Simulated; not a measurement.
# Cu3Pt: the cell at several levels of theory, part 2 of 2

Plane waves. Earlier steps stand in the parts before.

## (3) r2SCAN: cell and atoms

It starts from the cell of step 2.

input.yaml reads:

```yaml
crystal:
  lattice:
    - [3.7254292746, 0.0, 0.0]
    - [0.0, 3.7254292746, 0.0]
    - [0.0, 0.0, 3.7254292746]
  atoms:
    - { symbol: Cu, position: [0.0, 0.5, 0.5] }
    - { symbol: Cu, position: [0.5, 0.0, 0.5] }
    - { symbol: Cu, position: [0.5, 0.5, 0.0] }
    - { symbol: Pt, position: [0.0, 0.0, 0.0] }
kpoints:
  mp_grid: { grid: [6, 6, 6] }
hamiltonian:
  xc: r2scan
scf:
  occupations: { method: fermi_dirac, width: 0.02 }
relax:
  f_tol: 0.005
  cell: {}
```

On the command line:

```sh
$ dft run input.yaml --threads 2 --pin off --max-ram 4608MiB --backend cpu --events-out ev --progress --plain --runs-dir out
```

What it wrote:

```text
Warning: RAYON_NUM_THREADS=2 ignored (pool sized by the plan → 2); use --threads N
Engine: dft, aarch64-unknown-linux-gnu
Pseudopotentials: kind: paw
Pseudopotential: Cu, paw, valence charge 19, recommended cutoff 500 eV (meta_gga), Cu.paw
Pseudopotential: Pt, paw, valence charge 18, recommended cutoff 500 eV (meta_gga), Pt.paw
Functional definition: r2SCAN
  parameter k0 = 0.174
  parameter k1 = 0.065
  parameter a1 = 4.9479
  exchange = r2scan_x(k0 = k0, k1 = k1, a1 = a1)
  correlation = r2scan_c
Crystal: 4 atoms, lattice volume = 51.705 Å³
Basis set: ecut = 500 eV, 1357 PW (Γ), exchange–correlation on 120×120×120 points (64 copies of the dense FFT grid, shifted against one another)
Bands: 45, of which v1, the nominal top of the filled ones, is band 38 counted from 1 (37 counted from 0)
Symmetry: 48 space group operations
Space group: Pm-3m (ITA 221), of the structure as read, at distance tolerance 3.7e-5 Å
k-points: 20 of 216
Non-local potential: Cu, projectors of the file, l = 0: 3, l = 1: 2, l = 2: 3, l = 3: 1
Non-local potential: Pt, projectors of the file, l = 0: 3, l = 1: 2, l = 2: 2, l = 3: 1
PAW form: soft (Blöchl's): semilocal exchange-correlation on the pseudo side does not see the compensation charge
PAW frozen core: Cu, regenerated for the run's functional (the file was generated under x = pbe(κ = 0.804, μ = 0.2195149727645171), c = pbe(β = 0.06672455060314922))
PAW frozen core: Pt, regenerated for the run's functional (the file was generated under x = pbe(κ = 0.804, μ = 0.2195149727645171), c = pbe(β = 0.06672455060314922))
PAW one-centre angular grid: Cu, 590 points (default); XC on 160 Gauss nodes
PAW one-centre angular grid: Pt, 590 points (default); XC on 160 Gauss nodes
Initial density: superposition of atomic densities (neutral atoms: chi_scale 0, normalization atom), corrected by the library's trained network
Initial wavefunctions: pseudopotential atomic-orbital guess
Functional: x = r2scan, c = r2scan; τ floored in thin density (d = 2e-4 eV/Å³)
SCF iter   1: F=—  HF=-32431.175841 eV  |F-HF|=—  |Δ(HF+E_count)|=         —  Δρ=3.55e-2  dr2=3.69e-1  dr2_τ=1.13e-2  ethr=1.77e-3  ⟨swp⟩=5.7  Hψ=3037  notcnv=0
preconditioner: auto → Kerker (q_TF=auto, 2.903 Å⁻¹)  [metal: Δε(μ)=0.007 eV  Ē_g=10.238 eV  σ=0.020 eV  W_gap=0.09  n_scr=18 (ndim 8)  ℏωp=33.9 eV  f_vac=0.000  D(μ)=3.54/eV (n_scr^D=32)]
SCF iter   2: F=—  HF=-32431.144913 eV  |F-HF|=—  |Δ(HF+E_count)|=   3.09e-2  Δρ=1.48e-2  dr2=8.36e-2  dr2_τ=4.52e-3  ethr=4.93e-4  ⟨swp⟩=2.1  Hψ=1557  notcnv=0  defer=39
preconditioner: auto → Resta (q_TF=auto, 2.903 Å⁻¹)  ε∞=12.4  [insulator: Δε(μ)=0.116 eV  Ē_g=10.035 eV  σ=0.020 eV  W_gap=0.77  n_scr=18 (ndim 8)  ℏωp=33.9 eV  f_vac=0.000  D(μ)=1.27/eV (n_scr^D=6)  ε∞_Penn≈12.4]
SCF iter   3: F=—  HF=-32431.118293 eV  |F-HF|=—  |Δ(HF+E_count)|=   2.66e-2  Δρ=9.91e-3  dr2=3.17e-2  dr2_τ=1.88e-3  ethr=1.11e-4  ⟨swp⟩=2.4  Hψ=1452  notcnv=0  defer=19
automatic band count: iteration 3 solves 44 bands in place of 45: the levels show a gap, and the empty bands left out lie too high to hold charge; the band table lists the bands solved (type scf.n_extra_bands for more)
SCF iter   4: F=—  HF=-32431.113724 eV  |F-HF|=—  |Δ(HF+E_count)|=   4.57e-3  Δρ=3.80e-3  dr2=5.27e-3  dr2_τ=1.69e-4  ethr=4.23e-5  ⟨swp⟩=2.0  Hψ=1099  notcnv=0  defer=24
SCF iter   5: F=—  HF=-32431.112885 eV  |F-HF|=—  |Δ(HF+E_count)|=   8.39e-4  Δρ=7.81e-4  dr2=2.74e-4  dr2_τ=9.28e-6  ethr=7.02e-6  ⟨swp⟩=2.0  Hψ=1317  notcnv=0  defer=24
SCF iter   6: F=—  HF=-32431.113199 eV  |F-HF|=—  |Δ(HF+E_count)|=   3.14e-4  Δρ=2.07e-4  dr2=2.31e-5  dr2_τ=1.80e-6  ethr=3.65e-7  ⟨swp⟩=2.0  Hψ=1467  notcnv=0  defer=24
SCF iter   7: F=—  HF=-32431.113184 eV  |F-HF|=—  |Δ(HF+E_count)|=   1.50e-5  Δρ=6.13e-5  dr2=3.12e-6  dr2_τ=1.28e-7  ethr=3.08e-8  ⟨swp⟩=2.0  Hψ=1339  notcnv=0  defer=24
SCF iter   8: F=—  HF=-32431.113185 eV  |F-HF|=—  |Δ(HF+E_count)|=   6.96e-7  Δρ=1.51e-5  dr2=1.55e-7  dr2_τ=9.30e-9  ethr=4.15e-9  ⟨swp⟩=2.0  Hψ=1259  notcnv=0  defer=24
SCF iter   9: F=-32431.113185 eV  HF=-32431.113185 eV  |F-HF|=1.39e-8  |Δ(HF+E_count)|=   1.18e-7  Δρ=4.52e-6  dr2=1.15e-8  dr2_τ=2.19e-10  ethr=1.33e-10  ⟨swp⟩=4.0  Hψ=2916  notcnv=0
SCF 1 converged in 9 iterations: F = -32431.113185 eV  dr2 = 1.15e-8
relax step   1: F+E_penalty+E_count = -32431.11318495 eV  Δ(F+E_penalty+E_count) = +0.000e0 eV  max|allowed force component| = 4.149e-28 eV/Å  Δτ_max = 0.0000 Å  P = -6.130 GPa  Ω = 51.705 Å³  (9 SCF iters, dr2 threshold 1.00e-7 eV, accepted)
Crystal: 4 atoms, lattice volume = 50.062 Å³
Basis set: ecut = 500 eV, 1309 PW (Γ), exchange–correlation on 120×120×120 points (64 copies of the dense FFT grid, shifted against one another)
Initial density: handed on by an earlier stage of this run
Initial wavefunctions: those handed on with the density
iter 1 solved again at ethr=5.88e-5 eV; its pass at ethr=3.10e-3 eV (dr2=4.41e-2 eV) is discarded
SCF iter   1: F=—  HF=-32431.070197 eV  |F-HF|=—  |Δ(HF+E_count)|=         —  Δρ=1.09e-2  dr2=4.49e-2  dr2_τ=6.56e-2  ethr=5.88e-5  ⟨swp⟩=1.9  Hψ=3816  notcnv=0
automatic band count: iteration 1 solves 44 bands in place of 45: the levels show a gap, and the empty bands left out lie too high to hold charge; the band table lists the bands solved (type scf.n_extra_bands for more)
preconditioner: auto → Kerker (q_TF=auto, 2.918 Å⁻¹)  [metal: Δε(μ)=0.012 eV  Ē_g=9.483 eV  σ=0.020 eV  W_gap=0.15  n_scr=18 (ndim 8)  ℏωp=34.4 eV  f_vac=0.000  D(μ)=3.48/eV (n_scr^D=32)]
SCF iter   2: F=—  HF=-32431.151271 eV  |F-HF|=—  |Δ(HF+E_count)|=   8.11e-2  Δρ=5.76e-3  dr2=7.00e-3  dr2_τ=1.43e-3  ethr=5.88e-5  ⟨swp⟩=6.2  Hψ=2367  notcnv=0  defer=18
automatic band count: iteration 2 solves 45 bands in place of 44: the levels no longer show a gap clear of their residuals, so the SCF keeps every band
preconditioner: auto → Resta (q_TF=auto, 2.918 Å⁻¹)  ε∞=12.0  [insulator: Δε(μ)=0.047 eV  Ē_g=10.370 eV  σ=0.020 eV  W_gap=0.52  n_scr=18 (ndim 8)  ℏωp=34.4 eV  f_vac=0.000  D(μ)=2.25/eV (n_scr^D=18)  ε∞_Penn≈12.0]
SCF iter   3: F=—  HF=-32431.149075 eV  |F-HF|=—  |Δ(HF+E_count)|=   2.20e-3  Δρ=1.87e-3  dr2=1.72e-3  dr2_τ=2.99e-4  ethr=9.33e-6  ⟨swp⟩=2.0  Hψ=1576  notcnv=0  defer=41
SCF iter   4: F=—  HF=-32431.149001 eV  |F-HF|=—  |Δ(HF+E_count)|=   7.42e-5  Δρ=7.72e-4  dr2=1.37e-4  dr2_τ=1.34e-5  ethr=2.30e-6  ⟨swp⟩=1.7  Hψ=1028  notcnv=0  defer=41
SCF iter   5: F=—  HF=-32431.149121 eV  |F-HF|=—  |Δ(HF+E_count)|=   1.20e-4  Δρ=5.01e-4  dr2=7.45e-5  dr2_τ=1.80e-6  ethr=1.83e-7  ⟨swp⟩=2.0  Hψ=1453  notcnv=0  defer=41
SCF iter   6: F=—  HF=-32431.149178 eV  |F-HF|=—  |Δ(HF+E_count)|=   5.69e-5  Δρ=2.01e-4  dr2=1.31e-5  dr2_τ=1.98e-6  ethr=9.93e-8  ⟨swp⟩=2.0  Hψ=1285  notcnv=0  defer=41
SCF iter   7: F=—  HF=-32431.149179 eV  |F-HF|=—  |Δ(HF+E_count)|=   1.28e-6  Δρ=6.99e-5  dr2=1.71e-6  dr2_τ=7.78e-8  ethr=1.75e-8  ⟨swp⟩=2.5  Hψ=1476  notcnv=0  defer=41
SCF iter   8: F=-32431.149179 eV  HF=-32431.149179 eV  |F-HF|=9.26e-9  |Δ(HF+E_count)|=   1.04e-7  Δρ=1.33e-5  dr2=7.87e-8  dr2_τ=2.43e-9  ethr=5.33e-10  ⟨swp⟩=4.0  Hψ=2974  notcnv=0
SCF 2 converged in 8 iterations: F = -32431.149179 eV  dr2 = 7.87e-8
relax step   2: F+E_penalty+E_count = -32431.14917927 eV  Δ(F+E_penalty+E_count) = -3.599e-2 eV  max|allowed force component| = 1.851e-28 eV/Å  Δτ_max = 0.0000 Å  P = -0.513 GPa  Ω = 50.062 Å³  energy of the carried Pulay correction = +9.500e-4 eV  (8 SCF iters, dr2 threshold 4.00e-7 eV, accepted)
Crystal: 4 atoms, lattice volume = 49.917 Å³
iter 1 solved again at ethr=5.35e-7 eV; its pass at ethr=3.10e-3 eV (dr2=4.01e-4 eV) is discarded
SCF iter   1: F=—  HF=-32431.148821 eV  |F-HF|=—  |Δ(HF+E_count)|=         —  Δρ=9.94e-4  dr2=3.64e-4  dr2_τ=5.45e-4  ethr=5.35e-7  ⟨swp⟩=2.1  Hψ=3530  notcnv=0
preconditioner: auto → Kerker (q_TF=auto, 2.920 Å⁻¹)  [metal: Δε(μ)=0.037 eV  Ē_g=10.376 eV  σ=0.020 eV  W_gap=0.42  n_scr=18 (ndim 8)  ℏωp=34.5 eV  f_vac=0.000  D(μ)=2.42/eV (n_scr^D=26)]
SCF iter   2: F=—  HF=-32431.149500 eV  |F-HF|=—  |Δ(HF+E_count)|=   6.79e-4  Δρ=5.78e-4  dr2=7.26e-5  dr2_τ=1.01e-5  ethr=4.86e-7  ⟨swp⟩=2.0  Hψ=1348  notcnv=0
SCF iter   3: F=—  HF=-32431.149477 eV  |F-HF|=—  |Δ(HF+E_count)|=   2.27e-5  Δρ=1.44e-4  dr2=9.36e-6  dr2_τ=2.33e-6  ethr=9.68e-8  ⟨swp⟩=2.0  Hψ=1307  notcnv=0
SCF iter   4: F=—  HF=-32431.149478 eV  |F-HF|=—  |Δ(HF+E_count)|=   2.66e-7  Δρ=7.13e-5  dr2=1.27e-6  dr2_τ=1.09e-7  ethr=1.25e-8  ⟨swp⟩=1.1  Hψ=901  notcnv=0
SCF iter   5: F=—  HF=-32431.149479 eV  |F-HF|=—  |Δ(HF+E_count)|=   1.47e-6  Δρ=4.76e-5  dr2=7.52e-7  dr2_τ=1.39e-8  ethr=5.33e-10  ⟨swp⟩=4.0  Hψ=2988  notcnv=0
SCF iter   6: F=-32431.149479 eV  HF=-32431.149479 eV  |F-HF|=2.29e-8  |Δ(HF+E_count)|=   4.09e-7  Δρ=1.62e-5  dr2=8.07e-8  dr2_τ=1.42e-8  ethr=5.33e-10  ⟨swp⟩=3.0  Hψ=3110  notcnv=0
SCF 3 converged in 6 iterations: F = -32431.149479 eV  dr2 = 8.07e-8
relax step   3: F+E_penalty+E_count = -32431.14947936 eV  Δ(F+E_penalty+E_count) = -3.001e-4 eV  max|allowed force component| = 7.665e-29 eV/Å  Δτ_max = 0.0000 Å  P = +0.040 GPa  Ω = 49.917 Å³  energy of the carried Pulay correction = +1.035e-3 eV  (6 SCF iters, dr2 threshold 4.00e-7 eV, accepted)
Basis set: ecut = 500 eV, 1309 PW (Γ), exchange–correlation on 108×108×108 points (64 copies of the dense FFT grid, shifted against one another)
Initial wavefunctions: pseudopotential atomic-orbital guess (no wavefunctions were taken with the density)
iter 1 solved again at ethr=9.53e-9 eV; its pass at ethr=3.10e-3 eV (dr2=7.15e-6 eV) is discarded
SCF iter   1: F=—  HF=-32431.148620 eV  |F-HF|=—  |Δ(HF+E_count)|=         —  Δρ=7.32e-5  dr2=6.12e-7  dr2_τ=2.69e-6  ethr=9.53e-9  ⟨swp⟩=4.0  Hψ=5835  notcnv=0
preconditioner: auto → Kerker (q_TF=auto, 2.920 Å⁻¹)  [metal: Δε(μ)=0.042 eV  Ē_g=10.380 eV  σ=0.020 eV  W_gap=0.47  n_scr=18 (ndim 8)  ℏωp=34.5 eV  f_vac=0.000  D(μ)=2.29/eV (n_scr^D=18)]
SCF iter   2: F=—  HF=-32431.148623 eV  |F-HF|=—  |Δ(HF+E_count)|=   2.68e-6  Δρ=1.04e-4  dr2=3.06e-6  dr2_τ=1.31e-7  ethr=8.16e-10  ⟨swp⟩=2.0  Hψ=1654  notcnv=0
SCF iter   3: F=—  HF=-32431.148623 eV  |F-HF|=—  |Δ(HF+E_count)|=   1.23e-7  Δρ=4.06e-5  dr2=5.12e-7  dr2_τ=9.09e-8  ethr=8.16e-10  ⟨swp⟩=2.0  Hψ=1654  notcnv=0
SCF iter   4: F=—  HF=-32431.148623 eV  |F-HF|=—  |Δ(HF+E_count)|=   2.59e-7  Δρ=7.76e-6  dr2=1.86e-8  dr2_τ=3.52e-9  ethr=6.83e-10  ⟨swp⟩=2.0  Hψ=1347  notcnv=0
SCF iter   5: F=—  HF=-32431.148623 eV  |F-HF|=—  |Δ(HF+E_count)|=   4.61e-8  Δρ=4.41e-6  dr2=8.49e-9  dr2_τ=5.21e-10  ethr=2.48e-11  ⟨swp⟩=2.0  Hψ=1651  notcnv=0
SCF iter   6: F=—  HF=-32431.148623 eV  |F-HF|=—  |Δ(HF+E_count)|=   6.57e-9  Δρ=1.50e-6  dr2=1.33e-9  dr2_τ=9.75e-11  ethr=1.13e-11  ⟨swp⟩=2.0  Hψ=1319  notcnv=0
SCF iter   7: F=—  HF=-32431.148623 eV  |F-HF|=—  |Δ(HF+E_count)|=   1.11e-9  Δρ=6.44e-7  dr2=2.30e-10  dr2_τ=6.00e-12  ethr=1.77e-12  ⟨swp⟩=2.0  Hψ=1332  notcnv=0
SCF iter   8: F=-32431.148623 eV  HF=-32431.148623 eV  |F-HF|=1.82e-11  |Δ(HF+E_count)|=  1.49e-10  Δρ=1.45e-7  dr2=1.31e-11  dr2_τ=7.14e-13  ethr=1.00e-12  ⟨swp⟩=3.0  Hψ=3458  notcnv=0
SCF 4 converged in 8 iterations: F = -32431.148623 eV  dr2 = 1.31e-11
relax step   4: F+E_penalty+E_count = -32431.14862299 eV  Δ(F+E_penalty+E_count) = +8.564e-4 eV  max|allowed force component| = 4.786e-29 eV/Å  Δτ_max = 0.0000 Å  P = +0.014 GPa  Ω = 49.917 Å³  stress off target by 1.43e-2 GPa  SCF on the basis re-selected at this cell (its energy is not comparable with the rows above)  (8 SCF iters)
basis re-selected at this cell: Δ(F+E_penalty+E_count) = +8.564e-4 eV, ΔP = -0.026 GPa vs the last step (what re-selecting the basis moved, of the pressure what is left beyond the Pulay correction that the steps carried, after the strain that the cell walked since its last selection, with what the two solves' SCF thresholds leave and, on support functions, any second-order correction that the steps lacked; it is no measure of the basis error at this ecutwfc). The dense FFT grid was sized anew with the basis: this SCF ran on 27×27×27 points, the steps before it on 30×30×30, so part of this shift can come from that change (see relax.cell in the input reference). This SCF's stress stands 1.43e-2 GPa from its target on what of the cell is left free (relax.cell.stress_tol is 5.00e-2 GPa) and its largest allowed force component is 4.79e-29 eV/Å (relax.f_tol is 5.00e-3 eV/Å): within both
SCF converged after 8 iterations
Free energy (F): -32431.148623 eV
Harris-Foulkes:  -32431.148623 eV  (|F-HF|=1.82e-11)
Internal energy: -32431.145698 eV  (E = F + TS)
E sigma→0 (E₀):  -32431.147160 eV
Entropy (-TS):   -0.002925 eV (-0.731 meV/atom)
Fermi energy:    18.377328 eV
--- Per-component energies (eV) ---
  E_band       = -1253.307740
  E_kinetic    = 1539.095634
  E_local      = -13718.893802  (includes V_loc(G=0)·N_el)
  E_nonlocal   = 1392.967938
  E_hartree    = 5988.009194
  E_xc         = -502.010110
  E_vxc        = -712.046714  (∫ρ·V_xc dr)
  E_paw        = -14518.449122  (= ΣΔE_a)
  E_vpaw       = -1778.850079  (= ΣTr[D̂ρ^β])
  E_aug_tail   = 0.000470  (compensation charges beyond the density's cutoff)
  E_vtau       = 48.400459  (kinetic-family band-sum trace: ∫τ·v_τ [+ j·A + Jᵃ·Aᵃ] dr)
  E_ewald      = -12610.731082
  E_core_change = -1.134818  (= ΣΔE_core)
  E_smearing   = -0.002925  (= −TS)
  E_closure    = 0.000000  (closes the sum)
  Σ components = -32431.148623   (vs F -32431.148623, Δ=0.00e0)
--- Forces (eV/Å), atoms counted from 1 ---
  atom   1  Cu     0.00000000    -0.00000000    -0.00000000
  atom   2  Cu     0.00000000    -0.00000000    -0.00000000
  atom   3  Cu     0.00000000     0.00000000     0.00000000
  atom   4  Pt     0.00000000    -0.00000000     0.00000000
  max |Σ_I F_I| component: 1.68e-28 eV/Å
--- Stress (GPa, compression-positive) ---
        0.014283       0.000000       0.000000
        0.000000       0.014283       0.000000
        0.000000       0.000000       0.014283
  P = ⅓ Tr σ = 0.0143 GPa (0.143 kbar)
--- Relaxed structure (3 steps of the walk, 3 accepted, 1 SCFs on fresh bases) ---
  F+E_penalty+E_count = -32431.14862299 eV   max|allowed force component| = 4.786e-29 eV/Å   (the final SCF, on the basis selected at the relaxed cell)
  cell:  # Å, volume = 49.9175 Å³
    - [3.6820039065963606, 9.629649721936178e-35, -7.0617431294198645e-34]
    - [9.629649721936178e-35, 3.6820039065963606, 0.0]
    - [-1.9259299443872356e-34, 0.0, 3.6820039065963606]
  atoms:
    - { symbol: Cu, position: [-4.308071639597518e-34, 0.49999999999999994, 0.49999999999999994] }
    - { symbol: Cu, position: [0.49999999999999994, 1.5509057902534705e-34, 0.49999999999999994] }
    - { symbol: Cu, position: [0.49999999999999994, 0.49999999999999994, -3.446457311679679e-35] }
    - { symbol: Pt, position: [2.050642100447987e-33, 1.723228655839497e-35, -1.723228655838664e-34] }
```

It took 15 s on 2 threads of an Arm CPU, shared host; peak memory 0.49 GiB.

Ionic steps:

| step | energy change (meV/atom) | largest force (eV/Å) | pressure (GPa) | volume (Å³/atom) |
| --- | --- | --- | --- | --- |
| 1 | 0.0 | 0.0000 | -6.13 | 12.926 |
| 2 | -9.0 | 0.0000 | -0.51 | 12.516 |
| 3 | -9.1 | 0.0000 | 0.04 | 12.479 |
| 4 | -8.9 | 0.0000 | 0.01 | 12.479 |

Step 4 solves the same cell on a plane-wave basis chosen anew, so the energy can jump there without a move.

The table lists every geometry solved, with passes on a fresh basis, whose energies don't compare exactly with the rows above.

|  | before | after | change |
| --- | --- | --- | --- |
| a (Å) | 3.725 | 3.682 | -1.17 % |
| volume (Å³/atom) | 12.926 | 12.479 | -3.46 % |
| shortest distance (Å) | 2.634 | 2.604 | -1.17 % |
| space group | Pm-3m | Pm-3m | same |

## (4) All levels compared

What follows sums up all 2 parts.

```
 level  a (Å)  volume (Å³/atom)  space group  SCF geometries
   PBE  3.725            12.926        Pm-3m               4
r2SCAN  3.682            12.479        Pm-3m               4
```

**Reading.** From the start to the first minimum the volume moved by +1.3 %. The volume runs from r2SCAN (least) to PBE (most), a spread of 3.6 %, or 1.2 % in length if all axes shared it alike.
